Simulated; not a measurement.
The system is BaTiO3.

```
Ba Ti O
1.0
     4.53388   -2.93796   -2.84449
    -4.17915   -2.17324    2.57872
    -4.67624    2.67138   -2.77803
Ba Ti O
2 2 6
Direct
  0.99294 0.49864 0.49912
  0.99812 0.99664 0.00014
  0.49527 0.25090 0.73929
  0.49333 0.75158 0.24081
  0.51082 0.50216 0.01063
  0.51041 0.00231 0.50870
  0.49548 0.49574 0.49913
  0.49557 0.99266 0.99920
  0.01119 0.00687 0.50887
  0.00442 0.50250 0.00167
```

Program: an electronic-structure code. Alike in all runs: task band structure; potentials or basis built-in PAW; no spin polarisation; cell as given; k mesh 7 × 7 × 6; smearing fermi-dirac 0.05 eV.

**Question.** Order these runs on this cell by their pressure, lowest first.
A. level PBEsol; cutoff (eV) 420
B. level r2SCAN+U; U Ti d U = 1 eV; cutoff (eV) 500; hubbard projectors ortho-atomic (the default); double counting fll (the default)
C. level LDA+U; U Ti d U = 5 eV; cutoff (eV) 420; hubbard projectors ortho-atomic (the default); double counting fll (the default)

**Answer.** C (5.0 GPa), A (8.1 GPa), B (12.0 GPa).

Caveats: the PAW data sets come from PBE, with cores solved anew for the run's functional, which leaves a small shift of forces and pressure.

Not every run made on this cell is shown here.

Wall times with 10 atoms in the input: PBEsol band structure, 50 s; LDA+U band structure, 85 s; r2SCAN+U band structure, 2 min. They ran on 4 threads of Arm Neoverse V1. This isn't a like-for-like benchmark. The hosts were shared, and the program was a development build.
